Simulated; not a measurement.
# VSn: from a guess to a relaxed structure, part 3 of 4

The task: take a trial cell of VSn to zero force and stress.

DFT PBE, scalar-relativistic, plane waves, PAW. The steps go on from the part before.

### 4 Full relaxation

The end of the coarse run is made exact in the group found at a tolerance of 0.06 Å and reduced to its primitive cell.

Contents of input.yaml:

```yaml
crystal:
  lattice:
    - [0.0, 2.7392022226, 2.7392022226]
    - [2.7392022226, 0.0, 2.7392022226]
    - [2.7392022226, 2.7392022226, 0.0]
  atoms:
    - { symbol: V, position: [0.0, 0.0, 0.0], spin: 1.25 }
    - { symbol: Sn, position: [0.5, 0.5, 0.5] }
basis:
  ecutwfc: 420
kpoints:
  mp_grid: { grid: [18, 18, 18] }
hamiltonian:
  xc: pbe
scf:
  occupations: { method: gaussian, width: 0.1 }
output:
  forces: true
  stress: true
  eigenvalues: true
  populations: true
  write_density: true
  write_potential: true
  elf: true
  volumetric_format: npy
magnetization:
  spin_polarized: true
relax:
  adjacent_minimum: "off"
  f_tol: 0.01
  max_steps: 80
  cell: { stress_tol: 0.05 }
```

Started as:

```bash
dft run input.yaml --threads 1 --pin off --max-ram 2560MiB --backend cpu --events-out ev --progress --plain --runs-dir out
```

Log:

```text
Warning: RAYON_NUM_THREADS=1 ignored (pool sized by the plan → 1); use --threads N
Engine: dft, x86_64-unknown-linux-gnu
Pseudopotentials: kind: paw
Pseudopotential: V, paw, valence charge 13, recommended cutoff 420 eV (normal), V.paw
Pseudopotential: Sn, paw, valence charge 14, recommended cutoff 420 eV (normal), Sn.paw
Functional definition: PBE
  parameter kappa = 0.804
  parameter beta = 0.06672455060314922
  exchange = pbe_x(kappa = kappa, mu = beta*pi^2/3)
  correlation = pbe_c(beta = beta)
Crystal: 2 atoms, lattice volume = 41.106 Å³
Basis set: ecut = 420 eV, 821 PW (Γ), exchange–correlation on 54×54×54 points (8 copies of the dense FFT grid, shifted against one another)
Bands: 19, of which v1, the nominal top of the filled ones, is band 14 counted from 1 (13 counted from 0)
Symmetry: 48 space group operations
Space group: Fm-3m (ITA 225), of the structure as read, at distance tolerance 3.5e-5 Å
Magnetic group: BNS 225.116 (UNI 1618), of the structure as read, at distance tolerance 3.5e-5 Å
k-points: 195 of 5832
Non-local potential: V, projectors of the file, l = 0: 3, l = 1: 2, l = 2: 3, l = 3: 1
Non-local potential: Sn, projectors of the file, l = 0: 2, l = 1: 2, l = 2: 2, l = 3: 2
PAW form: soft (Blöchl's): semilocal exchange-correlation on the pseudo side does not see the compensation charge
PAW one-centre angular grid: V, 590 points (default); XC on 64 Gauss nodes
PAW one-centre angular grid: Sn, 590 points (default); XC on 64 Gauss nodes
Initial density: superposition of atomic densities (chi_scale 0.1, normalization cell)
Starting moments: Σ|m| = 1.25 μB on 1 of 2 sites
Initial wavefunctions: pseudopotential atomic-orbital guess
Functional: x = pbe(κ = 0.804, μ = 0.2195149727645171), c = pbe(β = 0.06672455060314922)
iter 1 solved again at ethr=1.68e-3 eV; its pass at ethr=3.10e-3 eV (dr2=4.54e-1 eV) is discarded
SCF iter   1: F=—  HF=-8935.408275 eV  |F-HF|=—  |Δ(HF+E_count)|=         —  Δρ=2.12e-2 (↑2.12e-2 ↓1.66e-2)  dr2=4.53e-1  dr2_m=2.10e-2  M=1.017 μB ∫|m|=1.149 μB  β_m=0.30  ethr=1.68e-3  ⟨swp⟩=1.0  Hψ=40427  notcnv=0
Mixer restart at iter 1: flushing history
preconditioner: auto → Kerker (q_TF=auto, 2.544 Å⁻¹)  [metal: Δε(μ)=0.001 eV  Ē_g=15.099 eV  σ=0.100 eV  W_gap=0.00  n_scr=14 (ndim 8)  ℏωp=25.2 eV  f_vac=0.000  D(μ)=3.18/eV (n_scr^D=26)]
spin=Collinear: Kerker preconditioning applied to the charge; magnetization (m = ρ↑ − ρ↓) channel mixes plain (no charge-response kernel on spin).
SCF iter   2: F=—  HF=-8935.232686 eV  |F-HF|=—  |Δ(HF+E_count)|=   1.76e-1  Δρ=1.15e-2 (↑8.67e-3 ↓1.15e-2)  dr2=8.24e-2  dr2_m=7.32e-3  M=1.042 μB ∫|m|=1.178 μB  β_m=0.40  ethr=1.68e-3  ⟨swp⟩=2.0  Hψ=10094  notcnv=0
SCF iter   3: F=—  HF=-8935.362044 eV  |F-HF|=—  |Δ(HF+E_count)|=         —  Δρ=8.18e-3 (↑7.43e-3 ↓8.18e-3)  dr2=7.18e-2  dr2_m=2.83e-3  M=1.080 μB ∫|m|=1.226 μB  β_m=0.40  ethr=3.05e-4  ⟨swp⟩=3.0  Hψ=13685  notcnv=0  defer=10
Mixer restart at iter 3: flushing history
SCF iter   4: F=—  HF=-8935.473540 eV  |F-HF|=—  |Δ(HF+E_count)|=   1.11e-1  Δρ=6.50e-3 (↑6.50e-3 ↓5.82e-3)  dr2=5.71e-2  dr2_m=2.14e-3  M=1.100 μB ∫|m|=1.254 μB  β_m=0.59  ethr=2.66e-4  ⟨swp⟩=2.0  Hψ=10637  notcnv=0  defer=76
SCF iter   5: F=—  HF=-8935.561802 eV  |F-HF|=—  |Δ(HF+E_count)|=   8.83e-2  Δρ=1.94e-3 (↑1.94e-3 ↓1.55e-3)  dr2=4.46e-3  dr2_m=8.21e-5  M=1.123 μB ∫|m|=1.294 μB  β_m=0.73  ethr=2.11e-4  ⟨swp⟩=2.1  Hψ=15255  notcnv=0  defer=167
SCF iter   6: F=—  HF=-8935.561735 eV  |F-HF|=—  |Δ(HF+E_count)|=   6.61e-5  Δρ=7.32e-4 (↑6.59e-4 ↓7.32e-4)  dr2=1.16e-3  dr2_m=1.65e-5  M=1.118 μB ∫|m|=1.288 μB  β_m=0.82  ethr=1.65e-5  ⟨swp⟩=2.0  Hψ=15974  notcnv=0  defer=186
SCF iter   7: F=—  HF=-8935.561361 eV  |F-HF|=—  |Δ(HF+E_count)|=   3.75e-4  Δρ=1.22e-3 (↑1.22e-3 ↓3.13e-4)  dr2=8.82e-4  dr2_m=9.23e-5  M=1.112 μB ∫|m|=1.281 μB  β_m=0.82  ethr=4.31e-6  ⟨swp⟩=2.1  Hψ=9912  notcnv=0  defer=182
SCF iter   8: F=—  HF=-8935.561552 eV  |F-HF|=—  |Δ(HF+E_count)|=   1.91e-4  Δρ=4.19e-4 (↑4.19e-4 ↓1.11e-4)  dr2=9.99e-5  dr2_m=1.25e-5  M=1.113 μB ∫|m|=1.282 μB  β_m=0.83  ethr=3.27e-6  ⟨swp⟩=2.0  Hψ=8551  notcnv=0  defer=189
SCF iter   9: F=—  HF=-8935.561570 eV  |F-HF|=—  |Δ(HF+E_count)|=   1.88e-5  Δρ=1.17e-4 (↑1.17e-4 ↓3.13e-5)  dr2=8.25e-6  dr2_m=1.04e-6  M=1.114 μB ∫|m|=1.282 μB  β_m=0.91  ethr=3.70e-7  ⟨swp⟩=2.3  Hψ=9802  notcnv=0  defer=192
SCF iter  10: F=—  HF=-8935.561572 eV  |F-HF|=—  |Δ(HF+E_count)|=   1.88e-6  Δρ=6.80e-6 (↑6.80e-6 ↓6.70e-6)  dr2=7.76e-8  dr2_m=1.64e-9  M=1.114 μB ∫|m|=1.282 μB  β_m=0.95  ethr=3.06e-8  ⟨swp⟩=2.1  Hψ=9841  notcnv=0  defer=192
SCF iter  11: F=-8935.561572 eV  HF=-8935.561572 eV  |F-HF|=3.55e-8  |Δ(HF+E_count)|=   3.16e-8  Δρ=6.00e-6 (↑6.00e-6 ↓2.84e-6)  dr2=4.34e-8  dr2_m=1.09e-9  M=1.114 μB ∫|m|=1.282 μB  ethr=2.88e-10  ⟨swp⟩=7.4  Hψ=40872  notcnv=0
SCF 1 converged in 11 iterations: F = -8935.561572 eV  dr2 = 4.34e-8
relax step   1: F+E_penalty+E_count = -8935.56157221 eV  Δ(F+E_penalty+E_count) = +0.000e0 eV  max|allowed force component| = 2.958e-29 eV/Å  Δτ_max = 0.0000 Å  P = -0.419 GPa  Ω = 41.106 Å³  (11 SCF iters, dr2 threshold 1.00e-7 eV, accepted)
[... 17 lines left out ...]
relax step   2: F+E_penalty+E_count = -8935.56179206 eV  Δ(F+E_penalty+E_count) = -2.198e-4 eV  max|allowed force component| = 1.391e-28 eV/Å  Δτ_max = 0.0000 Å  P = +0.313 GPa  Ω = 40.763 Å³  energy of the carried Pulay correction = +9.970e-5 eV  (9 SCF iters, dr2 threshold 2.00e-7 eV, accepted)
[... 13 lines left out ...]
relax step   3: F+E_penalty+E_count = -8935.56189014 eV  Δ(F+E_penalty+E_count) = -9.808e-5 eV  max|allowed force component| = 1.152e-28 eV/Å  Δτ_max = 0.0000 Å  P = -0.003 GPa  Ω = 40.909 Å³  energy of the carried Pulay correction = +5.719e-5 eV  (8 SCF iters, dr2 threshold 2.00e-7 eV, accepted)
[... 14 lines left out ...]
relax step   4: F+E_penalty+E_count = -8935.56183437 eV  Δ(F+E_penalty+E_count) = +5.577e-5 eV  max|allowed force component| = 8.230e-29 eV/Å  Δτ_max = 0.0000 Å  P = -0.002 GPa  Ω = 40.909 Å³  stress off target by 2.34e-3 GPa  SCF on the basis re-selected at this cell (its energy is not comparable with the rows above)  (9 SCF iters)
basis re-selected at this cell: Δ(F+E_penalty+E_count) = +5.577e-5 eV, ΔP = +0.001 GPa vs the last step (what re-selecting the basis moved, of the pressure what is left beyond the Pulay correction that the steps carried, after the strain that the cell walked since its last selection, with what the two solves' SCF thresholds leave and, on support functions, any second-order correction that the steps lacked; it is no measure of the basis error at this ecutwfc). This SCF's stress stands 2.34e-3 GPa from its target on what of the cell is left free (relax.cell.stress_tol is 5.00e-2 GPa) and its largest allowed force component is 8.23e-29 eV/Å (relax.f_tol is 1.00e-2 eV/Å): within both
SCF converged after 9 iterations
Magnetization: 1.1081 μB (14.0540 up, 12.9460 down)
Absolute magnetization: 1.2739 μB (∫|ρ↑−ρ↓|, with the PAW one-centre terms)
Spin contamination: 0.0291 ħ² per cell (⟨S²⟩ above its minimum at these occupations)
Per-site moments (μB) at R_I (Å): [(1.0810451866752429, 1.1281114613286871), (-0.053531644224769526, 1.1281114613286871)]
Free energy (F): -8935.561834 eV
Harris-Foulkes:  -8935.561834 eV  (|F-HF|=1.82e-12)
Internal energy: -8935.542358 eV  (E = F + TS)
E sigma→0 (E₀):  -8935.552096 eV
Entropy (-TS):   -0.019476 eV (-9.738 meV/atom)
Fermi energy:    12.585825 eV
--- Per-component energies (eV) ---
  E_band       = -253.290940
  E_kinetic    = 523.059367
  E_local      = -1906.980915  (includes V_loc(G=0)·N_el)
  E_nonlocal   = -73.854873
  E_hartree    = 1011.657985
  E_xc         = -511.579645
  E_vxc        = -259.726691  (∫ρ·V_xc dr)
  E_paw        = -5252.867005  (= ΣΔE_a)
  E_vpaw       = -559.104112  (= ΣTr[D̂ρ^β])
  E_aug_tail   = 0.000269  (compensation charges beyond the density's cutoff)
  E_ewald      = -2724.977540
  E_smearing   = -0.019476  (= −TS)
  E_closure    = -0.000000  (closes the sum)
  Σ components = -8935.561834   (vs F -8935.561834, Δ=0.00e0)
--- Forces (eV/Å), atoms counted from 1 ---
  atom   1  V     -0.00000000     0.00000000    -0.00000000
  atom   2  Sn     0.00000000     0.00000000    -0.00000000
  max |Σ_I F_I| component: 1.38e-28 eV/Å
--- Stress (GPa, compression-positive) ---
       -0.002345      -0.000000      -0.000000
       -0.000000      -0.002345      -0.000000
       -0.000000       0.000000      -0.002345
  P = ⅓ Tr σ = -0.0023 GPa (-0.023 kbar)
--- Band table (eV; the first three rows and the last of 390) ---
  k-point 0 ↑: bands = ["-52.1446", "-26.0115", "-26.0115", "-26.0115", "-8.3455", "-8.3455", "-8.2782", "-8.2782", "-8.2782", "2.5475", "11.8833", "11.8833", "11.8833", "12.3825", "12.3825", "16.2998", "16.2998", "16.2998", "20.8067"]
  k-point 1 ↑: bands = ["-52.1446", "-26.0121", "-26.0116", "-26.0116", "-8.3446", "-8.3446", "-8.2778", "-8.2772", "-8.2772", "2.5958", "11.8317", "11.8854", "11.8854", "12.3298", "12.3298", "16.0232", "16.3804", "16.3804", "20.7238"]
  k-point 2 ↑: bands = ["-52.1445", "-26.0139", "-26.0121", "-26.0121", "-8.3421", "-8.3421", "-8.2768", "-8.2742", "-8.2742", "2.7401", "11.6654", "11.8621", "11.8621", "12.2215", "12.2215", "15.3692", "16.5990", "16.5990", "20.5077"]
  k-point 194 ↓: bands = ["-51.0345", "-24.9289", "-24.9269", "-24.9246", "-8.3651", "-8.3292", "-8.2839", "-8.2690", "-8.2347", "5.9627", "9.7313", "10.1141", "10.7095", "13.9502", "14.0503", "14.0665", "14.0697", "14.7619", "21.2903"]
--- Relaxed structure (3 steps of the walk, 3 accepted, 1 SCFs on fresh bases) ---
  F+E_penalty+E_count = -8935.56183437 eV   max|allowed force component| = 8.230e-29 eV/Å   (the final SCF, on the basis selected at the relaxed cell)
  cell:  # Å, volume = 40.9086 Å³
    - [-1.4012273090462876e-34, 2.7348156638271206, 2.7348156638271206]
    - [2.7348156638271206, -1.910764512335846e-34, 2.7348156638271206]
    - [2.7348156638271206, 2.7348156638271206, -1.528611609868677e-34]
  atoms:
    - { symbol: V, position: [-7.3239463974479005e-37, 1.37323994835246e-37, 9.612679646780261e-37] }
    - { symbol: Sn, position: [0.49999999999999994, 0.49999999999999994, 0.49999999999999994] }
--- Löwdin populations: 2 sites ---
  site symbol       q [e]    m [muB]
     0      V     12.4536     1.2723
     1     Sn     14.4495    -0.1715
  spilling = 0.003591 (of n_electrons = 27.000000)
```

It took 96 s on 1 thread of Intel Xeon Platinum 8259CL at 2.50GHz (Skylake/Cascade Lake), shared host; peak memory 0.63 GiB.

The steps of the relaxation:

| step | E - E(step 1) (eV/cell) | largest force component (eV/Å) | pressure (GPa) | volume (Å³) |
| --- | --- | --- | --- | --- |
| 1 | 0.0000 | 0.0000 | -0.42 | 41.11 |
| 2 | -0.0002 | 0.0000 | 0.31 | 40.76 |
| 3 | -0.0003 | 0.0000 | 0.00 | 40.91 |
| 4 | -0.0003 | 0.0000 | 0.00 | 40.91 |

Step 1 is the start. Step 4 repeats the geometry before it on a plane-wave basis chosen anew for that cell, so its energy need not be comparable with the rows above.

Lengths and angles in the start's conventional setting:

|  | before | after | change |
| --- | --- | --- | --- |
| a (Å) | 5.478 | 5.470 | -0.2 % |
| b (Å) | 5.478 | 5.470 | -0.2 % |
| c (Å) | 5.478 | 5.470 | -0.2 % |
| volume (Å³/atom) | 20.55 | 20.45 | -0.5 % |
| shortest distance (Å) | 2.739 | 2.735 | -0.2 % |
| space group (0.01 Å) | Fm-3m | Fm-3m | same |

The run keeps the 48 symmetry operations of the start, so it could not have lowered the symmetry.

By site:

```csv
atom,moment in the atom's sphere (μB),Löwdin electrons
V1,1.08,12.45
Sn2,-0.05,14.45
```

The maps below are laid out on this run's own conventional cell (a, b, c = 5.470, 5.470, 5.470 Å).

Density in a lattice plane of the grid's cell (edges 5.47 and 5.47 Å, at 0.000 of the third edge), which holds V and Sn.

Ten even steps from '0' (0.13 e/Å³) to '9' (16.88 e/Å³):
```
753100000125652100000135
221000000012221000000012
000000000000000000000000
000000000000000000000000
000000000000000000000000
000000000000000000000000
000000000000000000000000
221000000012221000000012
652100000135753100000125
973100000148984100000137
652100000135753100000125
221000000012221000000012
000000000000000000000000
000000000000000000000000
000000000000000000000000
000000000000000000000000
000000000000000000000000
221000000012221000000012
753100000125652100000135
984100000137973100000148
```
Columns run along the first of these edges and rows up along the second, over one cell in 24 and 20 even steps from the bottom left corner. Atoms in the plane (fractional): V at (0.00, 0.00), V at (0.50, 0.50), Sn at (0.00, 0.50), Sn at (0.50, 0.00).

ELF in the same plane.

Values, 12 rows by 12 columns:
```
0.74 0.57 0.18 0.43 0.34 0.17 0.05 0.17 0.34 0.43 0.18 0.57
0.30 0.18 0.17 0.40 0.42 0.34 0.32 0.34 0.42 0.40 0.17 0.18
0.44 0.43 0.40 0.37 0.40 0.43 0.44 0.43 0.40 0.37 0.40 0.43
0.32 0.34 0.42 0.40 0.17 0.18 0.30 0.18 0.17 0.40 0.42 0.34
0.05 0.17 0.34 0.43 0.18 0.57 0.74 0.57 0.18 0.43 0.34 0.17
0.00 0.05 0.32 0.44 0.30 0.74 0.67 0.74 0.30 0.44 0.32 0.05
0.05 0.17 0.34 0.43 0.18 0.57 0.74 0.57 0.18 0.43 0.34 0.17
0.32 0.34 0.42 0.40 0.17 0.18 0.30 0.18 0.17 0.40 0.42 0.34
0.44 0.43 0.40 0.37 0.40 0.43 0.44 0.43 0.40 0.37 0.40 0.43
0.30 0.18 0.17 0.40 0.42 0.34 0.32 0.34 0.42 0.40 0.17 0.18
0.74 0.57 0.18 0.43 0.34 0.17 0.05 0.17 0.34 0.43 0.18 0.57
0.67 0.74 0.30 0.44 0.32 0.05 0.00 0.05 0.32 0.44 0.30 0.74
```
Columns run along the first of these edges and rows up along the second, over one cell in 12 and 12 even steps from the bottom left corner. Atoms in the plane (fractional): V at (0.00, 0.00), V at (0.50, 0.50), Sn at (0.00, 0.50), Sn at (0.50, 0.00).

Both are smooth fields of the valence electrons: close to the nuclei they are not physical.

Spin density (up less down) in a lattice plane of the grid's cell (edges 5.47 and 5.47 Å, at 0.000 of the third edge), which holds V and Sn.

Values in e/Å³, 12 rows by 12 columns:
```
 0.48  0.29  0.05  0.00 -0.01  0.00  0.00  0.00 -0.01  0.00  0.05  0.29
 0.03  0.05  0.02  0.00 -0.01 -0.01 -0.01 -0.01 -0.01  0.00  0.02  0.05
 0.00  0.00  0.00  0.00  0.00  0.00  0.00  0.00  0.00  0.00  0.00  0.00
-0.01 -0.01 -0.01  0.00  0.02  0.05  0.03  0.05  0.02  0.00 -0.01 -0.01
 0.00  0.00 -0.01  0.00  0.05  0.29  0.48  0.29  0.05  0.00 -0.01  0.00
 0.01  0.00 -0.01  0.00  0.03  0.48  1.46  0.48  0.03  0.00 -0.01  0.00
 0.00  0.00 -0.01  0.00  0.05  0.29  0.48  0.29  0.05  0.00 -0.01  0.00
-0.01 -0.01 -0.01  0.00  0.02  0.05  0.03  0.05  0.02  0.00 -0.01 -0.01
 0.00  0.00  0.00  0.00  0.00  0.00  0.00  0.00  0.00  0.00  0.00  0.00
 0.03  0.05  0.02  0.00 -0.01 -0.01 -0.01 -0.01 -0.01  0.00  0.02  0.05
 0.48  0.29  0.05  0.00 -0.01  0.00  0.00  0.00 -0.01  0.00  0.05  0.29
 1.46  0.48  0.03  0.00 -0.01  0.00  0.01  0.00 -0.01  0.00  0.03  0.48
```
Columns run along the first of these edges and rows up along the second, over one cell in 12 and 12 even steps from the bottom left corner. Atoms in the plane (fractional): V at (0.00, 0.00), V at (0.50, 0.50), Sn at (0.00, 0.50), Sn at (0.50, 0.00).

The highest ELF values outside the cores: 0.47 beside Sn, off the lines to its neighbours, 1.4 Å from Sn.

(Part 3 of 4 ends here.)
